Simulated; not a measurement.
# Al2Te3: one candidate structure, part 2 of 3

Where does Al2Te3 go from the start given, structure listed in a database for this formula (R3, No. 146)?

DFT PBE, scalar-relativistic, plane waves, PAW. Earlier steps stand in the parts before.

## 3. The relaxation

File input.yaml:

```yaml
crystal:
  lattice:
    - [3.6618150129, 2.1141498834, 7.2000603522]
    - [-3.6618150129, 2.1141498834, 7.2000603522]
    - [0.0, -4.2282997669, 7.2000603522]
  atoms:
    - { symbol: Al, position: [0.50395, 0.854017, 0.176933] }
    - { symbol: Al, position: [0.62949867, 0.62949867, 0.62949867] }
    - { symbol: Al, position: [0.176933, 0.50395, 0.854017] }
    - { symbol: Al, position: [0.854017, 0.176933, 0.50395] }
    - { symbol: Te, position: [0.613662, 0.988112, 0.285279] }
    - { symbol: Te, position: [0.78762667, 0.78762667, 0.78762667] }
    - { symbol: Te, position: [0.285279, 0.613662, 0.988112] }
    - { symbol: Te, position: [0.460367, 0.460367, 0.460367] }
    - { symbol: Te, position: [0.988112, 0.285279, 0.613662] }
    - { symbol: Te, position: [0.117218, 0.117218, 0.117218] }
basis:
  ecutwfc: 420
kpoints:
  mp_grid: { grid: [6, 6, 6] }
hamiltonian:
  xc: pbe
scf:
  occupations: { method: gaussian, width: 0.02 }
output:
  forces: true
  stress: true
  eigenvalues: true
relax:
  adjacent_minimum: "off"
  f_tol: 0.01
  max_steps: 80
  cell: { stress_tol: 0.05 }
```

Started as:

```
dft run input.yaml --threads 4 --pin off --max-ram 10240MiB --backend cpu --events-out ev --progress --plain --runs-dir out
```

Output:

```text
Warning: RAYON_NUM_THREADS=4 ignored (pool sized by the plan → 4); use --threads N
Engine: dft, x86_64-unknown-linux-gnu
Pseudopotentials: kind: paw
Pseudopotential: Al, paw, valence charge 3, recommended cutoff 420 eV (normal), Al.paw
Pseudopotential: Te, paw, valence charge 16, recommended cutoff 420 eV (normal), Te.paw
Functional definition: PBE
  parameter kappa = 0.804
  parameter beta = 0.06672455060314922
  exchange = pbe_x(kappa = kappa, mu = beta*pi^2/3)
  correlation = pbe_c(beta = beta)
Crystal: 10 atoms, lattice volume = 334.441 Å³
Basis set: ecut = 420 eV, 6493 PW (Γ), exchange–correlation on 120×120×120 points (8 copies of the dense FFT grid, shifted against one another)
Bands: 65, of which v1, the nominal top of the filled ones, is band 54 counted from 1 (53 counted from 0)
Symmetry: 3 space group operations
Space group: R3 (ITA 146), of the structure as read, at distance tolerance 6.9e-5 Å
k-points: 40 of 216 (time reversal used)
Non-local potential: Al, projectors of the file, l = 0: 2, l = 1: 2, l = 2: 1
Non-local potential: Te, projectors of the file, l = 0: 2, l = 1: 2, l = 2: 2, l = 3: 2
PAW form: soft (Blöchl's): semilocal exchange-correlation on the pseudo side does not see the compensation charge
PAW one-centre angular grid: Al, 110 points (default); XC on 64 Gauss nodes
PAW one-centre angular grid: Te, 590 points (default); XC on 64 Gauss nodes
Initial density: superposition of atomic densities (neutral atoms: chi_scale 0, normalization atom), corrected by the library's trained network
Initial wavefunctions: pseudopotential atomic-orbital guess
Functional: x = pbe(κ = 0.804, μ = 0.2195149727645171), c = pbe(β = 0.06672455060314922)
SCF iter   1: F=—  HF=-44033.542274 eV  |F-HF|=—  |Δ(HF+E_count)|=         —  Δρ=1.74e-3  dr2=5.35e-2  ethr=1.77e-3  ⟨swp⟩=8.0  Hψ=10993  notcnv=0  defer=13
preconditioner: auto → Resta (q_TF=auto, 2.260 Å⁻¹)  ε∞=4.3  [insulator: Δε(μ)=0.849 eV  Ē_g=7.788 eV  σ=0.020 eV  W_gap=1.00  n_scr=58 (ndim 8)  ℏωp=14.1 eV  f_vac=0.030  D(μ)=0.00/eV (n_scr^D=0)  ε∞_Penn≈4.3]
SCF iter   2: F=—  HF=-44033.530756 eV  |F-HF|=—  |Δ(HF+E_count)|=   1.15e-2  Δρ=8.60e-4  dr2=1.02e-2  ethr=4.95e-5  ⟨swp⟩=3.1  Hψ=4481  notcnv=0  defer=172
SCF iter   3: F=—  HF=-44033.528837 eV  |F-HF|=—  |Δ(HF+E_count)|=   1.92e-3  Δρ=3.75e-4  dr2=1.43e-3  ethr=9.40e-6  ⟨swp⟩=2.7  Hψ=3434  notcnv=0  defer=172
SCF iter   4: F=—  HF=-44033.528652 eV  |F-HF|=—  |Δ(HF+E_count)|=   1.85e-4  Δρ=1.37e-4  dr2=1.09e-4  ethr=1.32e-6  ⟨swp⟩=2.0  Hψ=3190  notcnv=0  defer=172
SCF iter   5: F=—  HF=-44033.528672 eV  |F-HF|=—  |Δ(HF+E_count)|=   2.07e-5  Δρ=3.57e-5  dr2=6.76e-6  ethr=1.01e-7  ⟨swp⟩=2.0  Hψ=3346  notcnv=0  defer=172
SCF iter   6: F=—  HF=-44033.528611 eV  |F-HF|=—  |Δ(HF+E_count)|=   6.13e-5  Δρ=1.09e-5  dr2=6.57e-7  ethr=6.26e-9  ⟨swp⟩=2.0  Hψ=4062  notcnv=0  defer=172
SCF iter   7: F=-44033.528612 eV  HF=-44033.528612 eV  |F-HF|=3.81e-8  |Δ(HF+E_count)|=   5.02e-7  Δρ=3.14e-6  dr2=5.90e-8  ethr=9.26e-11  ⟨swp⟩=14.3  Hψ=13132  notcnv=0
SCF 1 converged in 7 iterations: F = -44033.528612 eV  dr2 = 5.90e-8
relax step   1: F+E_penalty+E_count = -44033.52861156 eV  Δ(F+E_penalty+E_count) = +0.000e0 eV  max|allowed force component| = 1.180e-1 eV/Å  Δτ_max = 0.0000 Å  P = +0.040 GPa  Ω = 334.441 Å³  (7 SCF iters, dr2 threshold 1.00e-7 eV, accepted)
Crystal: 10 atoms, lattice volume = 331.331 Å³
Basis set: ecut = 420 eV, 6421 PW (Γ), exchange–correlation on 120×120×120 points (8 copies of the dense FFT grid, shifted against one another)
Initial density: handed on by an earlier stage of this run
Initial wavefunctions: those handed on with the density
iter 1 solved again at ethr=1.32e-5 eV; its pass at ethr=3.10e-3 eV (dr2=1.43e-2 eV) is discarded
SCF iter   1: F=—  HF=-44033.538127 eV  |F-HF|=—  |Δ(HF+E_count)|=         —  Δρ=2.43e-3  dr2=1.42e-2  ethr=1.32e-5  ⟨swp⟩=5.0  Hψ=13225  notcnv=0
preconditioner: auto → Resta (q_TF=auto, 2.263 Å⁻¹)  ε∞=4.3  [insulator: Δε(μ)=0.696 eV  Ē_g=7.743 eV  σ=0.020 eV  W_gap=1.00  n_scr=58 (ndim 8)  ℏωp=14.1 eV  f_vac=0.028  D(μ)=0.00/eV (n_scr^D=0)  ε∞_Penn≈4.3]
SCF iter   2: F=—  HF=-44033.537155 eV  |F-HF|=—  |Δ(HF+E_count)|=   9.72e-4  Δρ=1.40e-3  dr2=4.80e-3  ethr=1.31e-5  ⟨swp⟩=1.1  Hψ=2602  notcnv=0
SCF iter   3: F=—  HF=-44033.537070 eV  |F-HF|=—  |Δ(HF+E_count)|=   8.48e-5  Δρ=1.58e-4  dr2=1.06e-4  ethr=4.45e-6  ⟨swp⟩=2.0  Hψ=3340  notcnv=0
SCF iter   4: F=—  HF=-44033.537036 eV  |F-HF|=—  |Δ(HF+E_count)|=   3.41e-5  Δρ=6.00e-5  dr2=1.20e-5  ethr=9.79e-8  ⟨swp⟩=2.0  Hψ=4680  notcnv=0
SCF iter   5: F=—  HF=-44033.537046 eV  |F-HF|=—  |Δ(HF+E_count)|=   1.01e-5  Δρ=1.30e-5  dr2=9.77e-7  ethr=1.11e-8  ⟨swp⟩=2.0  Hψ=3560  notcnv=0
SCF iter   6: F=-44033.537047 eV  HF=-44033.537047 eV  |F-HF|=6.86e-8  |Δ(HF+E_count)|=   1.05e-6  Δρ=4.62e-6  dr2=1.10e-7  ethr=8.06e-10  ⟨swp⟩=9.1  Hψ=11579  notcnv=0
SCF 2 converged in 6 iterations: F = -44033.537047 eV  dr2 = 1.10e-7
relax step   2: F+E_penalty+E_count = -44033.53704720 eV  Δ(F+E_penalty+E_count) = -8.436e-3 eV  max|allowed force component| = 2.041e-1 eV/Å  Δτ_max = 0.0981 Å  P = -0.137 GPa  Ω = 331.331 Å³  energy of the carried Pulay correction = +4.843e-4 eV  (6 SCF iters, dr2 threshold 8.71e-7 eV, accepted)
Crystal: 10 atoms, lattice volume = 333.187 Å³
Basis set: ecut = 420 eV, 6481 PW (Γ), exchange–correlation on 120×120×120 points (8 copies of the dense FFT grid, shifted against one another)
iter 1 solved again at ethr=2.25e-6 eV; its pass at ethr=3.10e-3 eV (dr2=2.43e-3 eV) is discarded
SCF iter   1: F=—  HF=-44033.546617 eV  |F-HF|=—  |Δ(HF+E_count)|=         —  Δρ=7.92e-4  dr2=2.66e-3  ethr=2.25e-6  ⟨swp⟩=3.2  Hψ=13897  notcnv=0
preconditioner: auto → Resta (q_TF=auto, 2.261 Å⁻¹)  ε∞=4.3  [insulator: Δε(μ)=0.693 eV  Ē_g=7.755 eV  σ=0.020 eV  W_gap=1.00  n_scr=58 (ndim 8)  ℏωp=14.1 eV  f_vac=0.031  D(μ)=0.00/eV (n_scr^D=0)  ε∞_Penn≈4.3]
SCF iter   2: F=—  HF=-44033.546126 eV  |F-HF|=—  |Δ(HF+E_count)|=   4.91e-4  Δρ=4.63e-4  dr2=9.06e-4  ethr=2.25e-6  ⟨swp⟩=1.6  Hψ=2633  notcnv=0
SCF iter   3: F=—  HF=-44033.545861 eV  |F-HF|=—  |Δ(HF+E_count)|=   2.65e-4  Δρ=6.50e-5  dr2=2.58e-5  ethr=8.39e-7  ⟨swp⟩=2.0  Hψ=3485  notcnv=0
SCF iter   4: F=—  HF=-44033.545865 eV  |F-HF|=—  |Δ(HF+E_count)|=   3.33e-6  Δρ=2.75e-5  dr2=3.59e-6  ethr=2.39e-8  ⟨swp⟩=2.0  Hψ=4560  notcnv=0
SCF iter   5: F=-44033.545867 eV  HF=-44033.545867 eV  |F-HF|=1.11e-7  |Δ(HF+E_count)|=   2.35e-6  Δρ=6.12e-6  dr2=2.97e-7  ethr=9.26e-10  ⟨swp⟩=9.2  Hψ=12986  notcnv=0
SCF 3 converged in 5 iterations: F = -44033.545867 eV  dr2 = 2.97e-7
relax step   3: F+E_penalty+E_count = -44033.54586723 eV  Δ(F+E_penalty+E_count) = -8.820e-3 eV  max|allowed force component| = 5.069e-2 eV/Å  Δτ_max = 0.0395 Å  P = -0.078 GPa  Ω = 333.187 Å³  energy of the carried Pulay correction = +1.948e-4 eV  (5 SCF iters, dr2 threshold 1.00e-6 eV, accepted)
[... 11 lines left out ...]
relax step   4: F+E_penalty+E_count = -44033.54653574 eV  Δ(F+E_penalty+E_count) = -6.685e-4 eV  max|allowed force component| = 1.290e-1 eV/Å  Δτ_max = 0.0599 Å  P = +0.036 GPa  Ω = 332.050 Å³  energy of the carried Pulay correction = +3.719e-4 eV  (6 SCF iters, dr2 threshold 1.61e-7 eV, accepted)
[... 10 lines left out ...]
relax step   5: F+E_penalty+E_count = -44033.55247162 eV  Δ(F+E_penalty+E_count) = -5.936e-3 eV  max|allowed force component| = 7.453e-2 eV/Å  Δτ_max = 0.0220 Å  P = +0.010 GPa  Ω = 331.894 Å³  energy of the carried Pulay correction = +3.963e-4 eV  (5 SCF iters, dr2 threshold 1.00e-6 eV, accepted)
[... 10 lines left out ...]
relax step   6: F+E_penalty+E_count = -44033.56015992 eV  Δ(F+E_penalty+E_count) = -7.688e-3 eV  max|allowed force component| = 5.576e-2 eV/Å  Δτ_max = 0.0870 Å  P = -0.005 GPa  Ω = 330.574 Å³  energy of the carried Pulay correction = +6.029e-4 eV  (6 SCF iters, dr2 threshold 3.47e-7 eV, accepted)
[... 12 lines left out ...]
relax step   7: F+E_penalty+E_count = -44033.55269621 eV  Δ(F+E_penalty+E_count) = +7.464e-3 eV  max|allowed force component| = 2.157e-1 eV/Å  Δτ_max = 0.1988 Å  P = +0.053 GPa  Ω = 326.706 Å³  energy of the carried Pulay correction = +1.213e-3 eV  (7 SCF iters, dr2 threshold 1.94e-7 eV, rejected (line search))
[... 13 lines left out ...]
relax step   8: F+E_penalty+E_count = -44033.56476771 eV  Δ(F+E_penalty+E_count) = -4.608e-3 eV  max|allowed force component| = 3.720e-2 eV/Å  Δτ_max = 0.0850 Å  P = +0.020 GPa  Ω = 328.713 Å³  energy of the carried Pulay correction = +8.957e-4 eV  (9 SCF iters, accepted)
[... 10 lines left out ...]
relax step   9: F+E_penalty+E_count = -44033.56493758 eV  Δ(F+E_penalty+E_count) = -1.699e-4 eV  max|allowed force component| = 4.210e-3 eV/Å  Δτ_max = 0.0106 Å  P = +0.002 GPa  Ω = 328.897 Å³  energy of the carried Pulay correction = +8.667e-4 eV  (5 SCF iters, dr2 threshold 8.65e-8 eV, accepted)
Initial wavefunctions: pseudopotential atomic-orbital guess (no wavefunctions were taken with the density)
iter 1 solved again at ethr=4.75e-7 eV; its pass at ethr=3.10e-3 eV (dr2=5.13e-4 eV) is discarded
SCF iter   1: F=—  HF=-44033.564163 eV  |F-HF|=—  |Δ(HF+E_count)|=         —  Δρ=1.46e-5  dr2=1.22e-7  ethr=4.75e-7  ⟨swp⟩=4.2  Hψ=18235  notcnv=0
eigensolver tolerance schedule: the retry pair's looser diagonalisation over-reported the residual by 4194.31 of it (diagonalisation noise at 1.80 of the residual, at the tolerance the schedule requests for it); recorded, not acted on — ethr = c·dr2/N_el stays at c = 1.0e-1
preconditioner: auto → Resta (q_TF=auto, 2.266 Å⁻¹)  ε∞=4.3  [insulator: Δε(μ)=0.605 eV  Ē_g=7.762 eV  σ=0.020 eV  W_gap=1.00  n_scr=58 (ndim 8)  ℏωp=14.2 eV  f_vac=0.026  D(μ)=0.00/eV (n_scr^D=0)  ε∞_Penn≈4.3]
SCF iter   2: F=—  HF=-44033.564139 eV  |F-HF|=—  |Δ(HF+E_count)|=   2.34e-5  Δρ=7.43e-6  dr2=3.72e-8  ethr=1.13e-10  ⟨swp⟩=3.0  Hψ=5572  notcnv=0
SCF iter   3: F=—  HF=-44033.564139 eV  |F-HF|=—  |Δ(HF+E_count)|=   1.71e-7  Δρ=1.81e-6  dr2=4.64e-9  ethr=3.45e-11  ⟨swp⟩=3.0  Hψ=4680  notcnv=0
SCF iter   4: F=—  HF=-44033.564139 eV  |F-HF|=—  |Δ(HF+E_count)|=   1.14e-8  Δρ=3.51e-7  dr2=6.91e-10  ethr=4.30e-12  ⟨swp⟩=2.0  Hψ=3560  notcnv=0
SCF iter   5: F=-44033.564139 eV  HF=-44033.564139 eV  |F-HF|=8.00e-11  |Δ(HF+E_count)|=  6.62e-10  Δρ=1.19e-7  dr2=8.64e-11  ethr=1.00e-12  ⟨swp⟩=3.7  Hψ=9572  notcnv=0
SCF 10 converged in 5 iterations: F = -44033.564139 eV  dr2 = 8.64e-11
relax step  10: F+E_penalty+E_count = -44033.56413947 eV  Δ(F+E_penalty+E_count) = +7.981e-4 eV  max|allowed force component| = 4.267e-3 eV/Å  Δτ_max = 0.0000 Å  P = +0.000 GPa  Ω = 328.897 Å³  stress off target by 2.96e-2 GPa  SCF on the basis re-selected at this cell (its energy is not comparable with the rows above)  (5 SCF iters)
basis re-selected at this cell: Δ(F+E_penalty+E_count) = +7.981e-4 eV, ΔP = -0.002 GPa vs the last step (what re-selecting the basis moved, of the pressure what is left beyond the Pulay correction that the steps carried, after the strain that the cell walked since its last selection, with what the two solves' SCF thresholds leave and, on support functions, any second-order correction that the steps lacked; it is no measure of the basis error at this ecutwfc). This SCF's stress stands 2.96e-2 GPa from its target on what of the cell is left free (relax.cell.stress_tol is 5.00e-2 GPa) and its largest allowed force component is 4.27e-3 eV/Å (relax.f_tol is 1.00e-2 eV/Å): within both
SCF converged after 5 iterations
Free energy (F): -44033.564139 eV
Harris-Foulkes:  -44033.564139 eV  (|F-HF|=8.00e-11)
Internal energy: -44033.564139 eV  (E = F + TS)
E sigma→0 (E₀):  -44033.564139 eV
Fermi energy:    6.360415 eV
--- Per-component energies (eV) ---
  E_band       = -1773.070262
  E_kinetic    = 1167.424717
  E_local      = -9227.255315  (includes V_loc(G=0)·N_el)
  E_nonlocal   = -1818.763817
  E_hartree    = 5568.860397
  E_xc         = -900.056607
  E_vxc        = -734.448519  (∫ρ·V_xc dr)
  E_paw        = -29845.063159  (= ΣΔE_a)
  E_vpaw       = -2297.747118  (= ΣTr[D̂ρ^β])
  E_aug_tail   = -0.001131  (compensation charges beyond the density's cutoff)
  E_ewald      = -8978.709225
  E_smearing   = -0.000000  (= −TS)
  E_closure    = 0.000000  (closes the sum)
  Σ components = -44033.564139   (vs F -44033.564139, Δ=0.00e0)
--- Forces (eV/Å), atoms counted from 1 ---
  atom   1  Al     0.00057933    -0.00141566     0.00347684
  atom   2  Al     0.00000000     0.00000000    -0.00426651
  atom   3  Al     0.00093633     0.00120955     0.00347684
  atom   4  Al    -0.00151566     0.00020611     0.00347684
  atom   5  Te    -0.00160780     0.00333179     0.00034222
  atom   6  Te    -0.00000000     0.00000000    -0.00419289
  atom   7  Te    -0.00208152    -0.00305829     0.00034222
  atom   8  Te    -0.00000000     0.00000000    -0.00014369
  atom   9  Te     0.00368932    -0.00027350     0.00034222
  atom  10  Te    -0.00000000     0.00000000    -0.00285205
  max |Σ_I F_I| component: 2.06e-6 eV/Å
--- Stress (GPa, compression-positive) ---
        0.015519       0.000000      -0.000000
       -0.000000       0.015519       0.000000
       -0.000000       0.000000      -0.029615
  P = ⅓ Tr σ = 0.0005 GPa (0.005 kbar)
--- Band table (eV; the first three rows and the last of 40) ---
  k-point 0: bands = ["-31.1158", "-31.1158", "-31.0956", "-31.0956", "-31.0892", "-30.9883", "-30.9883", "-30.9305", "-30.9305", "-30.9100", "-30.8878", "-30.8878", "-30.8254", "-30.8254", "-30.8029", "-29.9564", "-29.9557", "-29.9557", "-29.9390", "-29.9390", "-29.9390", "-29.8217", "-29.8214", "-29.8214", "-29.7850", "-29.7850", "-29.7847", "-29.7650", "-29.7650", "-29.7648", "-6.2656", "-5.2120", "-5.0892", "-4.7730", "-4.2606", "-4.2606", "0.0704", "0.0704", "0.3365", "1.2941", "1.7830", "1.7830", "2.9771", "3.2609", "3.2609", "3.7174", "3.7174", "3.9922", "4.2996", "4.2996", "4.9424", "5.0792", "6.0575", "6.0575", "6.6629", "7.9655", "8.1453", "8.1453", "8.7346", "8.7346", "8.7794", "9.2552", "9.2552", "10.1049", "10.1529"]
  k-point 1: bands = ["-31.1158", "-31.1158", "-31.0956", "-31.0956", "-31.0892", "-30.9883", "-30.9883", "-30.9305", "-30.9305", "-30.9101", "-30.8878", "-30.8878", "-30.8254", "-30.8254", "-30.8029", "-29.9564", "-29.9557", "-29.9557", "-29.9390", "-29.9390", "-29.9389", "-29.8217", "-29.8214", "-29.8213", "-29.7850", "-29.7850", "-29.7846", "-29.7651", "-29.7650", "-29.7647", "-6.1999", "-5.2647", "-5.1436", "-4.7419", "-4.2951", "-4.2790", "0.0025", "0.1447", "0.4149", "1.3083", "1.9789", "2.0698", "2.7967", "3.2838", "3.4356", "3.6000", "3.7213", "3.8321", "4.0662", "4.1713", "4.9551", "5.0642", "5.6331", "6.0016", "7.1787", "7.7739", "8.0400", "8.4043", "8.6643", "8.9547", "9.0594", "9.1697", "9.4216", "9.9110", "10.1085"]
  k-point 2: bands = ["-31.1158", "-31.1158", "-31.0956", "-31.0956", "-31.0892", "-30.9883", "-30.9883", "-30.9305", "-30.9305", "-30.9101", "-30.8878", "-30.8878", "-30.8254", "-30.8254", "-30.8029", "-29.9563", "-29.9558", "-29.9557", "-29.9391", "-29.9389", "-29.9389", "-29.8217", "-29.8214", "-29.8213", "-29.7851", "-29.7850", "-29.7846", "-29.7652", "-29.7650", "-29.7647", "-6.0145", "-5.4449", "-5.2366", "-4.6591", "-4.3776", "-4.3167", "-0.0966", "0.3459", "0.6406", "1.3628", "2.3573", "2.5730", "2.6917", "2.7614", "3.1490", "3.6517", "3.7001", "3.8784", "4.0768", "4.2431", "4.6431", "5.0899", "5.2247", "5.8578", "7.3804", "7.6225", "7.9759", "8.2869", "8.6784", "8.8002", "9.0354", "9.2314", "9.6523", "9.8071", "10.1559"]
  k-point 39: bands = ["-31.1158", "-31.1158", "-31.0956", "-31.0956", "-31.0892", "-30.9883", "-30.9883", "-30.9305", "-30.9305", "-30.9100", "-30.8878", "-30.8878", "-30.8254", "-30.8254", "-30.8029", "-29.9564", "-29.9557", "-29.9557", "-29.9390", "-29.9390", "-29.9390", "-29.8217", "-29.8214", "-29.8214", "-29.7850", "-29.7850", "-29.7847", "-29.7650", "-29.7650", "-29.7648", "-6.1462", "-5.2448", "-5.0893", "-4.9950", "-4.2720", "-4.2720", "0.2261", "0.2261", "1.1877", "1.7156", "1.7156", "1.7687", "2.6961", "3.1379", "3.1379", "3.2541", "3.5807", "3.5807", "3.7961", "4.3211", "4.3211", "4.4313", "5.9878", "5.9878", "7.2842", "8.1663", "8.1663", "8.9092", "9.0023", "9.0023", "9.2204", "9.2204", "9.3102", "10.6357", "10.9428"]
--- Relaxed structure (9 steps of the walk, 8 accepted, 1 SCFs on fresh bases) ---
  F+E_penalty+E_count = -44033.56413947 eV   max|allowed force component| = 4.267e-3 eV/Å   (the final SCF, on the basis selected at the relaxed cell)
  cell:  # Å, volume = 328.8965 Å³
    - [3.66209992144378, 2.114314375428486, 7.079592404402915]
    - [-3.66209992144378, 2.114314375428486, 7.079592404402915]
    - [1.6869604286074336e-19, -4.228628750906136, 7.079592404388232]
  atoms:
    - { symbol: Al, position: [0.5015677709691068, 0.8444613478302396, 0.18428698201012977] }
    - { symbol: Al, position: [0.6426354763124985, 0.6426354763124985, 0.6426354763124984] }
    - { symbol: Al, position: [0.18428698201012972, 0.5015677709691069, 0.8444613478302397] }
    - { symbol: Al, position: [0.8444613478302399, 0.18428698201012955, 0.5015677709691068] }
    - { symbol: Te, position: [0.6346945963810444, 0.9784542179339564, 0.27468858474334257] }
    - { symbol: Te, position: [0.7856247506859172, 0.7856247506859172, 0.7856247506859172] }
    - { symbol: Te, position: [0.2746885847433426, 0.6346945963810444, 0.9784542179339563] }
    - { symbol: Te, position: [0.45270170031884965, 0.45270170031884965, 0.4527017003188496] }
    - { symbol: Te, position: [0.9784542179339564, 0.27468858474334273, 0.6346945963810444] }
    - { symbol: Te, position: [0.11754791281491547, 0.11754791281491547, 0.11754791281491547] }
```

Run time: 2.6 min. Hardware: 4 threads of Intel Xeon 6975P-C (Granite Rapids), shared host; peak memory 1.2 GiB.

Step by step:

| step | E - E(step 1) (eV/cell) | largest force component (eV/Å) | pressure (GPa) | volume (Å³) |
| --- | --- | --- | --- | --- |
| 1 | 0.0000 | 0.1180 | 0.04 | 334.44 |
| 2 | -0.0084 | 0.2041 | -0.14 | 331.33 |
| 3 | -0.0173 | 0.0507 | -0.08 | 333.19 |
| 4 | -0.0179 | 0.1290 | 0.04 | 332.05 |
| 5 | -0.0239 | 0.0745 | 0.01 | 331.89 |
| 6 | -0.0315 | 0.0558 | 0.00 | 330.57 |
| 7 | -0.0241 | 0.2157 | 0.05 | 326.71 |
| 8 | -0.0362 | 0.0372 | 0.02 | 328.71 |
| 9 | -0.0363 | 0.0042 | 0.00 | 328.90 |
| 10 | -0.0355 | 0.0043 | 0.00 | 328.90 |

Step 1 is the start. Step 10 repeats the geometry before it on a plane-wave basis chosen anew for that cell, so its energy need not be comparable with the rows above. Step 7 was tried and not accepted.

Lengths and angles in the start's conventional setting:

|  | before | after | change |
| --- | --- | --- | --- |
| a (Å) | 7.324 | 7.324 | 0.0 % |
| b (Å) | 7.324 | 7.324 | 0.0 % |
| c (Å) | 21.600 | 21.239 | -1.7 % |
| volume (Å³/atom) | 33.44 | 32.89 | -1.7 % |
| shortest distance (Å) | 2.538 | 2.538 | 0.0 % |
| space group (0.01 Å) | R3 | R3 | same |

Forces and stress were held to the start's 3 operations: a distortion of lower symmetry was not tested.

[end of part 2 of 3]
